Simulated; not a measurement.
# C₂H₉GaOS: Born-Oppenheimer dynamics

What does C₂H₉GaOS do in its first 20 fs at constant energy, with the temperature set to 700 K?

Program: an electronic-structure code, Gaussian basis. Level of theory: revPBE/def2-SVP with D3(BJ) with three-body dispersion. These are calculated values, not measurements.

**1. The geometry**

The structure was relaxed beforehand with PBE0-D4 in a triple-zeta def2 set.

14 atoms, charge 0, spin multiplicity 1.

Atoms are counted from 1 here; the program's logs count them from 0.

Bond lengths: C1–Ga2 1.972 Å, C1–H6 1.093 Å, C1–H7 1.093 Å, C1–H8 1.092 Å, Ga2–C3 1.965 Å, Ga2–O4 2.217 Å, Ga2–S5 2.283 Å, C3–H9 1.092 Å, C3–H10 1.092 Å, C3–H11 1.093 Å, O4–H12 0.963 Å, O4–H13 0.974 Å, S5–H14 1.343 Å. Angles: Ga2–C1–H6 111.4°, Ga2–C1–H7 110.0°, Ga2–C1–H8 111.7°, H6–C1–H7 107.4°, H6–C1–H8 108.7°, H7–C1–H8 107.4°, C1–Ga2–C3 127.9°, C1–Ga2–O4 98.9°, C1–Ga2–S5 112.5°, C3–Ga2–O4 101.4°, C3–Ga2–S5 115.9°, O4–Ga2–S5 87.6°, Ga2–C3–H9 110.8°, Ga2–C3–H10 111.1°, Ga2–C3–H11 110.4°, H9–C3–H10 108.4°, H9–C3–H11 108.0°, H10–C3–H11 108.0° and more.

**2. The run**

Input file in.yaml:

```yaml
crystal:
  periodic: [false, false, false]
  atoms:
    - {symbol: C, position_ang: [-1.952683, 0.399366, 0.180164]}
    - {symbol: Ga, position_ang: [-0.013079, 0.272953, -0.153224]}
    - {symbol: C, position_ang: [1.451818, 0.895744, 0.999349]}
    - {symbol: O, position_ang: [0.216469, -1.927173, -0.001661]}
    - {symbol: S, position_ang: [0.480516, 0.075748, -2.373130]}
    - {symbol: H, position_ang: [-2.211053, 0.034423, 1.177649]}
    - {symbol: H, position_ang: [-2.275883, 1.441545, 0.120373]}
    - {symbol: H, position_ang: [-2.527535, -0.163690, -0.558584]}
    - {symbol: H, position_ang: [2.382708, 0.380575, 0.755173]}
    - {symbol: H, position_ang: [1.226134, 0.719191, 2.053160]}
    - {symbol: H, position_ang: [1.612998, 1.967807, 0.863225]}
    - {symbol: H, position_ang: [-0.620514, -2.381579, 0.141645]}
    - {symbol: H, position_ang: [0.415463, -2.006238, -0.951579]}
    - {symbol: H, position_ang: [1.801739, 0.262131, -2.223763]}
basis:
  gaussian: {orbitals: def2-SVP}
hamiltonian: {xc: {name: revPBE}, dispersion: d3bjatm}
md: {timestep: 1 fs, n_steps: 20, ensemble: nve, temperature: 700, initial_velocities: maxwell_boltzmann, seed: 416}
```

Command:

```
$ dft run in.yaml --threads 4 --pin off --events-out ev --progress --plain --max-ram 11315MiB
```

What it wrote:

```text
Functional definition: revPBE
  name "revPBE"
  cite "Zhang & Yang, Phys. Rev. Lett. 80, 890 (1998) doi:10.1103/PhysRevLett.80.890"
  cite "Perdew, Burke & Ernzerhof, Phys. Rev. Lett. 77, 3865 (1996) doi:10.1103/PhysRevLett.77.3865"
  parameter kappa = 1.245
  parameter beta = 0.06672455060314922
  exchange = pbe_x(kappa = kappa, mu = beta*pi^2/3)
  correlation = pbe_c(beta = beta)
1541 factors; their error is unknown
mean field evaluation 1: about -67444.6193 eV, gradient 9.2e1 eV
mean field evaluation 2: about -67416.0612 eV, gradient 1.4e2 eV
mean field evaluation 4: about -67462.4130 eV, gradient 1.0e1 eV
mean field evaluation 8: about -67462.6381 eV, gradient 1.6e-1 eV
mean field evaluation 16: about -67462.5730 eV, gradient 4.9e-4 eV
mean field -67462.57302636 eV, -2479.2038309444 hartree, gradient 6.8e-5 eV, S^2 0.000000; 0 other end points of the search recorded, 0 dependent functions left out
the calculation of the forces begins
reference -67462.57307585 eV, -2479.2038327632 hartree; 38, 38 occupied and 99, 99 virtual orbitals, 1541 factors
md step     0: t =     0.00 fs  T =   700.0 K  F+E_penalty+E_count = -67463.27646881 eV  E_kin = 1.085784 eV  conserved = -67462.19068482 eV  (29 SCF iters)
these checks for a lower state are left out or cut short: starts, cluster_reference, orbital_swaps, neighbouring_geometries, increment
1541 factors; their error is unknown
mean field -67462.38338983 eV, -2479.1968619302 hartree, gradient 1.9e-5 eV, S^2 0.000000; 0 other end points of the search recorded, 0 dependent functions left out
the calculation of the forces begins
reference -67462.38343927 eV, -2479.1968637474 hartree; 38, 38 occupied and 99, 99 virtual orbitals, 1541 factors
md step     1: t =     1.00 fs  T =   590.8 K  F+E_penalty+E_count = -67463.08773615 eV  E_kin = 0.916341 eV  conserved = -67462.17139559 eV  (30 SCF iters, 3 dispersion substeps)
these checks for a lower state are left out or cut short: starts, cluster_reference, orbital_swaps, neighbouring_geometries, increment
1541 factors; their error is unknown
mean field evaluation 32: about -67462.0841 eV, gradient 1.8e-5 eV
mean field -67462.08406684 eV, -2479.1858620133 hartree, gradient 1.8e-5 eV, S^2 0.000000; 0 other end points of the search recorded, 0 dependent functions left out
the calculation of the forces begins
reference -67462.08411620 eV, -2479.1858638275 hartree; 38, 38 occupied and 99, 99 virtual orbitals, 1541 factors
md step     2: t =     2.00 fs  T =   414.8 K  F+E_penalty+E_count = -67462.78909231 eV  E_kin = 0.643329 eV  conserved = -67462.14576380 eV  (30 SCF iters, 3 dispersion substeps)
these checks for a lower state are left out or cut short: starts, cluster_reference, orbital_swaps, neighbouring_geometries, increment
1541 factors; their error is unknown
mean field -67462.03025994 eV, -2479.1838846462 hartree, gradient 1.9e-5 eV, S^2 0.000000; 0 other end points of the search recorded, 0 dependent functions left out
the calculation of the forces begins
reference -67462.03030918 eV, -2479.1838864558 hartree; 38, 38 occupied and 99, 99 virtual orbitals, 1541 factors
md step     3: t =     3.00 fs  T =   374.9 K  F+E_penalty+E_count = -67462.73575795 eV  E_kin = 0.581444 eV  conserved = -67462.15431386 eV  (30 SCF iters, 3 dispersion substeps)
these checks for a lower state are left out or cut short: starts, cluster_reference, orbital_swaps, neighbouring_geometries, increment
1541 factors; their error is unknown
mean field -67462.12489237 eV, -2479.1873623241 hartree, gradient 1.9e-5 eV, S^2 0.000000; 0 other end points of the search recorded, 0 dependent functions left out
the calculation of the forces begins
reference -67462.12494138 eV, -2479.1873641252 hartree; 38, 38 occupied and 99, 99 virtual orbitals, 1541 factors
md step     4: t =     4.00 fs  T =   426.8 K  F+E_penalty+E_count = -67462.83076732 eV  E_kin = 0.662046 eV  conserved = -67462.16872100 eV  (30 SCF iters, 3 dispersion substeps)
these checks for a lower state are left out or cut short: starts, cluster_reference, orbital_swaps, neighbouring_geometries, increment
1541 factors; their error is unknown
mean field -67462.14405748 eV, -2479.1880666288 hartree, gradient 2.0e-5 eV, S^2 0.000000; 0 other end points of the search recorded, 0 dependent functions left out
the calculation of the forces begins
reference -67462.14410613 eV, -2479.1880684168 hartree; 38, 38 occupied and 99, 99 virtual orbitals, 1541 factors
md step     5: t =     5.00 fs  T =   439.0 K  F+E_penalty+E_count = -67462.85071592 eV  E_kin = 0.680957 eV  conserved = -67462.16975911 eV  (30 SCF iters, 3 dispersion substeps)
these checks for a lower state are left out or cut short: starts, cluster_reference, orbital_swaps, neighbouring_geometries, increment
1541 factors; their error is unknown
mean field -67462.04473577 eV, -2479.1844166231 hartree, gradient 2.1e-5 eV, S^2 0.000000; 0 other end points of the search recorded, 0 dependent functions left out
the calculation of the forces begins
reference -67462.04478408 eV, -2479.1844183985 hartree; 38, 38 occupied and 99, 99 virtual orbitals, 1541 factors
md step     6: t =     6.00 fs  T =   378.7 K  F+E_penalty+E_count = -67462.75305400 eV  E_kin = 0.587437 eV  conserved = -67462.16561732 eV  (30 SCF iters, 3 dispersion substeps)
these checks for a lower state are left out or cut short: starts, cluster_reference, orbital_swaps, neighbouring_geometries, increment
1541 factors; their error is unknown
mean field evaluation 64: about -67461.9007 eV, gradient 1.6e-1 eV
mean field -67461.90074502 eV, -2479.1791250606 hartree, gradient 2.2e-5 eV, S^2 0.000000; 0 other end points of the search recorded, 0 dependent functions left out
the calculation of the forces begins
reference -67461.90079315 eV, -2479.1791268296 hartree; 38, 38 occupied and 99, 99 virtual orbitals, 1541 factors
md step     7: t =     7.00 fs  T =   293.6 K  F+E_penalty+E_count = -67462.61137606 eV  E_kin = 0.455431 eV  conserved = -67462.15594463 eV  (30 SCF iters, 3 dispersion substeps)
these checks for a lower state are left out or cut short: starts, cluster_reference, orbital_swaps, neighbouring_geometries, increment
1541 factors; their error is unknown
mean field -67461.86884183 eV, -2479.1779526402 hartree, gradient 2.3e-5 eV, S^2 0.000000; 0 other end points of the search recorded, 0 dependent functions left out
the calculation of the forces begins
reference -67461.86888997 eV, -2479.1779544095 hartree; 38, 38 occupied and 99, 99 virtual orbitals, 1541 factors
md step     8: t =     8.00 fs  T =   278.0 K  F+E_penalty+E_count = -67462.58165965 eV  E_kin = 0.431138 eV  conserved = -67462.15052163 eV  (30 SCF iters, 3 dispersion substeps)
these checks for a lower state are left out or cut short: starts, cluster_reference, orbital_swaps, neighbouring_geometries, increment
1541 factors; their error is unknown
mean field -67462.02951721 eV, -2479.1838573516 hartree, gradient 2.2e-5 eV, S^2 0.000000; 0 other end points of the search recorded, 0 dependent functions left out
the calculation of the forces begins
reference -67462.02956551 eV, -2479.1838591264 hartree; 38, 38 occupied and 99, 99 virtual orbitals, 1541 factors
md step     9: t =     9.00 fs  T =   376.5 K  F+E_penalty+E_count = -67462.74407120 eV  E_kin = 0.583938 eV  conserved = -67462.16013274 eV  (30 SCF iters, 3 dispersion substeps)
these checks for a lower state are left out or cut short: starts, cluster_reference, orbital_swaps, neighbouring_geometries, increment
1541 factors; their error is unknown
mean field -67462.23506317 eV, -2479.1914110262 hartree, gradient 2.1e-5 eV, S^2 0.000000; 0 other end points of the search recorded, 0 dependent functions left out
the calculation of the forces begins
reference -67462.23511170 eV, -2479.1914128095 hartree; 38, 38 occupied and 99, 99 virtual orbitals, 1541 factors
md step    10: t =    10.00 fs  T =   499.4 K  F+E_penalty+E_count = -67462.95124006 eV  E_kin = 0.774664 eV  conserved = -67462.17657627 eV  (30 SCF iters, 3 dispersion substeps)
these checks for a lower state are left out or cut short: starts, cluster_reference, orbital_swaps, neighbouring_geometries, increment
1541 factors; their error is unknown
mean field evaluation 96: about -67462.2465 eV, gradient 2.0e-5 eV
mean field -67462.24653192 eV, -2479.1918324949 hartree, gradient 2.0e-5 eV, S^2 0.000000; 0 other end points of the search recorded, 0 dependent functions left out
the calculation of the forces begins
reference -67462.24658059 eV, -2479.1918342838 hartree; 38, 38 occupied and 99, 99 virtual orbitals, 1541 factors
md step    11: t =    11.00 fs  T =   506.2 K  F+E_penalty+E_count = -67462.96437195 eV  E_kin = 0.785100 eV  conserved = -67462.17927245 eV  (30 SCF iters, 3 dispersion substeps)
these checks for a lower state are left out or cut short: starts, cluster_reference, orbital_swaps, neighbouring_geometries, increment
1541 factors; their error is unknown
mean field -67462.03197497 eV, -2479.1839476723 hartree, gradient 1.9e-5 eV, S^2 0.000000; 0 other end points of the search recorded, 0 dependent functions left out
the calculation of the forces begins
reference -67462.03202354 eV, -2479.1839494575 hartree; 38, 38 occupied and 99, 99 virtual orbitals, 1541 factors
md step    12: t =    12.00 fs  T =   379.6 K  F+E_penalty+E_count = -67462.75129987 eV  E_kin = 0.588821 eV  conserved = -67462.16247917 eV  (30 SCF iters, 3 dispersion substeps)
these checks for a lower state are left out or cut short: starts, cluster_reference, orbital_swaps, neighbouring_geometries, increment
1541 factors; their error is unknown
mean field -67461.84746261 eV, -2479.1771669682 hartree, gradient 2.0e-5 eV, S^2 0.000000; 0 other end points of the search recorded, 0 dependent functions left out
the calculation of the forces begins
reference -67461.84751087 eV, -2479.1771687419 hartree; 38, 38 occupied and 99, 99 virtual orbitals, 1541 factors
md step    13: t =    13.00 fs  T =   271.7 K  F+E_penalty+E_count = -67462.56781783 eV  E_kin = 0.421364 eV  conserved = -67462.14645400 eV  (30 SCF iters, 3 dispersion substeps)
these checks for a lower state are left out or cut short: starts, cluster_reference, orbital_swaps, neighbouring_geometries, increment
1541 factors; their error is unknown
mean field -67461.90610390 eV, -2479.1793219962 hartree, gradient 2.1e-5 eV, S^2 0.000000; 0 other end points of the search recorded, 0 dependent functions left out
the calculation of the forces begins
reference -67461.90615184 eV, -2479.1793237579 hartree; 38, 38 occupied and 99, 99 virtual orbitals, 1541 factors
md step    14: t =    14.00 fs  T =   299.5 K  F+E_penalty+E_count = -67462.62685921 eV  E_kin = 0.464637 eV  conserved = -67462.16222181 eV  (30 SCF iters, 3 dispersion substeps)
these checks for a lower state are left out or cut short: starts, cluster_reference, orbital_swaps, neighbouring_geometries, increment
1541 factors; their error is unknown
mean field -67462.00344652 eV, -2479.1828992714 hartree, gradient 2.2e-5 eV, S^2 0.000000; 0 other end points of the search recorded, 0 dependent functions left out
the calculation of the forces begins
reference -67462.00349423 eV, -2479.1829010248 hartree; 38, 38 occupied and 99, 99 virtual orbitals, 1541 factors
md step    15: t =    15.00 fs  T =   354.4 K  F+E_penalty+E_count = -67462.72396599 eV  E_kin = 0.549647 eV  conserved = -67462.17431931 eV  (30 SCF iters, 3 dispersion substeps)
these checks for a lower state are left out or cut short: starts, cluster_reference, orbital_swaps, neighbouring_geometries, increment
1541 factors; their error is unknown
mean field evaluation 128: about -67461.9633 eV, gradient 4.6e-5 eV
mean field -67461.96332137 eV, -2479.1814246991 hartree, gradient 2.3e-5 eV, S^2 0.000000; 0 other end points of the search recorded, 0 dependent functions left out
the calculation of the forces begins
reference -67461.96336893 eV, -2479.1814264470 hartree; 38, 38 occupied and 99, 99 virtual orbitals, 1541 factors
md step    16: t =    16.00 fs  T =   336.0 K  F+E_penalty+E_count = -67462.68327690 eV  E_kin = 0.521190 eV  conserved = -67462.16208692 eV  (30 SCF iters, 3 dispersion substeps)
these checks for a lower state are left out or cut short: starts, cluster_reference, orbital_swaps, neighbouring_geometries, increment
1541 factors; their error is unknown
mean field -67461.91751745 eV, -2479.1797414361 hartree, gradient 2.4e-5 eV, S^2 0.000000; 0 other end points of the search recorded, 0 dependent functions left out
the calculation of the forces begins
reference -67461.91756494 eV, -2479.1797431815 hartree; 38, 38 occupied and 99, 99 virtual orbitals, 1541 factors
md step    17: t =    17.00 fs  T =   306.9 K  F+E_penalty+E_count = -67462.63701439 eV  E_kin = 0.475967 eV  conserved = -67462.16104771 eV  (30 SCF iters, 3 dispersion substeps)
these checks for a lower state are left out or cut short: starts, cluster_reference, orbital_swaps, neighbouring_geometries, increment
1541 factors; their error is unknown
mean field -67461.89109808 eV, -2479.1787705422 hartree, gradient 2.4e-5 eV, S^2 0.000000; 0 other end points of the search recorded, 0 dependent functions left out
the calculation of the forces begins
reference -67461.89114564 eV, -2479.1787722900 hartree; 38, 38 occupied and 99, 99 virtual orbitals, 1541 factors
md step    18: t =    18.00 fs  T =   287.5 K  F+E_penalty+E_count = -67462.61039554 eV  E_kin = 0.445990 eV  conserved = -67462.16440580 eV  (30 SCF iters, 3 dispersion substeps)
these checks for a lower state are left out or cut short: starts, cluster_reference, orbital_swaps, neighbouring_geometries, increment
1541 factors; their error is unknown
mean field -67461.85837578 eV, -2479.1775680200 hartree, gradient 2.4e-5 eV, S^2 0.000000; 0 other end points of the search recorded, 0 dependent functions left out
the calculation of the forces begins
reference -67461.85842357 eV, -2479.1775697762 hartree; 38, 38 occupied and 99, 99 virtual orbitals, 1541 factors
1541 factors; their error is unknown
mean field evaluation 160: about -67461.9206 eV, gradient 4.4e-1 eV
mean field -67461.85837578 eV, -2479.1775680200 hartree, gradient 2.4e-5 eV, S^2 0.000000; 1 other end points of the search recorded, 0 dependent functions left out
the calculation of the forces begins
reference -67461.85842357 eV, -2479.1775697762 hartree; 38, 38 occupied and 99, 99 virtual orbitals, 1541 factors
md step    19: t =    19.00 fs  T =   273.4 K  F+E_penalty+E_count = -67462.57746361 eV  E_kin = 0.424097 eV  conserved = -67462.15336632 eV  (30 SCF iters, 3 dispersion substeps)
these checks for a lower state are left out or cut short: starts, cluster_reference, orbital_swaps, neighbouring_geometries, increment
1541 factors; their error is unknown
mean field -67461.96634390 eV, -2479.1815357751 hartree, gradient 2.3e-5 eV, S^2 0.000000; 0 other end points of the search recorded, 0 dependent functions left out
the calculation of the forces begins
reference -67461.96639205 eV, -2479.1815375445 hartree; 38, 38 occupied and 99, 99 virtual orbitals, 1541 factors
1541 factors; their error is unknown
mean field evaluation 192: about -67461.9663 eV, gradient 5.4e-2 eV
mean field -67461.96634390 eV, -2479.1815357751 hartree, gradient 2.3e-5 eV, S^2 0.000000; 1 other end points of the search recorded, 0 dependent functions left out
the calculation of the forces begins
reference -67461.96639205 eV, -2479.1815375445 hartree; 38, 38 occupied and 99, 99 virtual orbitals, 1541 factors
md step    20: t =    20.00 fs  T =   344.1 K  F+E_penalty+E_count = -67462.68510438 eV  E_kin = 0.533743 eV  conserved = -67462.15136159 eV  (30 SCF iters, 3 dispersion substeps)
Total energy: -67462.68515253 eV, -2479.2079515051 hartree
Atom 0 at    -1.955595     0.421297     0.097946 Å, force     0.769679     3.077077     2.230734 eV/Å
Atom 1 at    -0.015006     0.264348    -0.143392 Å, force     0.503909     0.472758     0.893315 eV/Å
Atom 2 at     1.477258     0.867512     1.081849 Å, force     1.603493    -0.904564    -0.760976 eV/Å
Atom 3 at     0.327068    -1.856144    -0.033843 Å, force    -2.132799    -1.102056     1.792550 eV/Å
Atom 4 at     0.416130     0.052999    -2.373754 Å, force     0.608772    -0.076563    -0.218692 eV/Å
Atom 5 at    -2.396723     0.164407     1.102479 Å, force     0.202100     0.155714    -0.619675 eV/Å
Atom 6 at    -2.164598     1.546339    -0.130449 Å, force     0.308526    -1.096037     0.786344 eV/Å
Atom 7 at    -2.478242     0.032029    -0.694790 Å, force    -1.714861    -1.951395    -2.355676 eV/Å
Atom 8 at     2.500609     0.254212     0.866599 Å, force    -2.040431     1.328957     0.294839 eV/Å
Atom 9 at     1.217233     0.660669     2.144072 Å, force    -0.015962     0.172833    -0.111594 eV/Å
Atom 10 at     1.658283     1.967560     0.923337 Å, force     0.083532    -0.544215     0.228163 eV/Å
Atom 11 at    -0.642710    -2.206462     0.027285 Å, force     2.117609     0.590150    -0.432924 eV/Å
Atom 12 at     0.529501    -1.765403    -0.976975 Å, force    -0.119136    -0.306464    -1.381301 eV/Å
Atom 13 at     1.737949    -0.132697    -2.037081 Å, force    -0.174431     0.183805    -0.345108 eV/Å
Dipole moment:    -0.164619    -0.386438     0.230196 e Å
```

Wall time 55 s (4 threads of Arm Neoverse V1, shared host); peak memory 0.69 GiB.

**3. The trajectory**

Step by step, with energies from the first frame:

| time (fs) | T (K) | potential (meV) | conserved (meV) | C3–H9 (Å) |
| --- | --- | --- | --- | --- |
| 0.0 | 700 | 0.0 | 0.00 | 1.092 |
| 1.0 | 591 | 188.7 | 19.29 | 1.034 |
| 2.0 | 415 | 487.4 | 44.92 | 1.008 |
| 3.0 | 375 | 540.7 | 36.37 | 1.026 |
| 4.0 | 427 | 445.7 | 21.96 | 1.079 |
| 5.0 | 439 | 425.8 | 20.93 | 1.143 |
| 6.0 | 379 | 523.4 | 25.07 | 1.197 |
| 7.0 | 294 | 665.1 | 34.74 | 1.228 |
| 8.0 | 278 | 694.8 | 40.16 | 1.232 |
| 9.0 | 376 | 532.4 | 30.55 | 1.208 |
| 10.0 | 499 | 325.2 | 14.11 | 1.159 |
| 11.0 | 506 | 312.1 | 11.41 | 1.096 |
| 12.0 | 380 | 525.2 | 28.21 | 1.037 |
| 13.0 | 272 | 708.7 | 44.23 | 1.008 |
| 14.0 | 300 | 649.6 | 28.46 | 1.023 |
| 15.0 | 354 | 552.5 | 16.37 | 1.076 |
| 16.0 | 336 | 593.2 | 28.60 | 1.140 |
| 17.0 | 307 | 639.5 | 29.64 | 1.195 |
| 18.0 | 288 | 666.1 | 26.28 | 1.229 |
| 19.0 | 273 | 699.0 | 37.32 | 1.235 |
| 20.0 | 344 | 591.4 | 39.32 | 1.212 |

Positions (Å) and forces (eV/Å) at 20.0 fs:

```xyz
14

C    -1.956    0.421    0.098    0.770    3.077    2.231
Ga   -0.015    0.264   -0.143    0.504    0.473    0.893
C     1.477    0.868    1.082    1.603   -0.905   -0.761
O     0.327   -1.856   -0.034   -2.133   -1.102    1.793
S     0.416    0.053   -2.374    0.609   -0.077   -0.219
H    -2.397    0.164    1.102    0.202    0.156   -0.620
H    -2.165    1.546   -0.130    0.309   -1.096    0.786
H    -2.478    0.032   -0.695   -1.715   -1.951   -2.356
H     2.501    0.254    0.867   -2.040    1.329    0.295
H     1.217    0.661    2.144   -0.016    0.173   -0.112
H     1.658    1.968    0.923    0.084   -0.544    0.228
H    -0.643   -2.206    0.027    2.118    0.590   -0.433
H     0.530   -1.765   -0.977   -0.119   -0.306   -1.381
H     1.738   -0.133   -2.037   -0.174    0.184   -0.345
```

**4. Outcome**

| quantity | value |
| --- | --- |
| length | 20 steps of 1.0 fs |
| temperature, first and last frame | 700, 344 K |
| temperature, second half | mean 351 K, from 272 to 506 K |
| swing of the potential | 709 meV |
| largest change of the conserved energy | 44.92 meV |
| range of C3–H9 | 1.008 to 1.235 Å |

The temperature starts at 700 K and ranges from 272 to 700 K; in so small a system it swings widely. The conserved energy moves by 44.92 meV, 6.3 % of the potential's swing. C3–H9 swings most, by 0.23 Å; no bond breaks. A run of 20 fs gives no averages.
